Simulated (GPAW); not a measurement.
Runs of GPAW 26.7.0 on GaAs. It takes space group P6_3mc (No. 186, hexagonal). Conventional cell: a = 3.994 Å, b = 3.994 Å, c = 6.586 Å, α = 90.00°, β = 90.00°, γ = 120.00°. Around As (site symmetry 3m) lie 4 Ga at 2.45 to 2.46 Å. Around Ga (site symmetry 3m) lie 4 As at 2.45 to 2.46 Å. Measurements of this composition are mostly on another form, of space group No. 216.

| task | level | potentials or basis | spin | cell | k mesh | cutoff (eV) | optimizer | fmax | max steps | supercell | supercell k mesh | gap on the mesh (eV) | pressure (GPa) | largest force (eV/Å) |
| --- | --- | --- | --- | --- | --- | --- | --- | --- | --- | --- | --- | --- | --- | --- |
| relaxation of cell and atoms | SCAN | GPAW PAW data sets (gpaw-data 1.2.1), pw | off | relaxed | 6 × 6 × 3 | 600 | LBFGS | 0.02 eV/Å | 60 | - | - | 0.77 | 0.1 | 0.02 |
| phonons | vdW-DF | GPAW PAW data sets (gpaw-data 1.2.1), pw | off | atoms relaxed | 8 × 8 × 4 | 510 | - | - | - | 1 × 1 × 1 | 8 × 8 × 4 | 0.58 | - | - |
| band structure | SOGGA | PAW data sets generated in the run's folder for this functional, pw | SOC, no magnetisation | as given | 6 × 6 × 3 | 600 | - | - | - | - | - | 0.34 | 0.6 | 0.02 |
| band structure | OLYP | PAW data sets generated in the run's folder for this functional, pw | SOC, no magnetisation | as given | 6 × 6 × 3 | 600 | - | - | - | - | - | 0.69 | 4.8 | 0.02 |
| band structure | BEEF-vdW | GPAW PAW data sets (gpaw-data 1.2.1), pw | SOC, no magnetisation | as given | 6 × 6 × 3 | 600 | - | - | - | - | - | (a) | - | (b) |

Alike in all rows: smearing fermi-dirac 0.05 eV.

Question: Fill in the values left out.

Answer: (a) 0.46; (b) 0.04.

Caveats: the PAW data sets were made with another functional, which shifts forces and pressure a little (some runs); spin-orbit coupling was added after a scalar SCF, so levels and gaps hold it while energy, forces, pressure and moments don't (some runs); this program's spin-orbit splittings come out too wide for heavy elements (some runs); the real-space grid changes only in steps as the cell moves (some runs); the cutoff is short for stress and forces, so pressures can be off by a GPa or more (some runs); the LO-TO splitting is left out (some runs).

A k mesh can miss the band edges, and rows without SOC leave out spin-orbit coupling on As, Ga.

Runs at the PBE level aren't shown here.

Wall time of the runs: SOGGA band structure (4 atoms), 76 s; BEEF-vdW band structure (4 atoms), 90 s; OLYP band structure (4 atoms), 98 s; SCAN cell relaxation (4 atoms), 4.6 min; vdW-DF phonon run, 8.9 min. They ran on one thread of Arm Neoverse V1. This isn't a like-for-like benchmark. The hosts were shared with other jobs, which can slow a run.
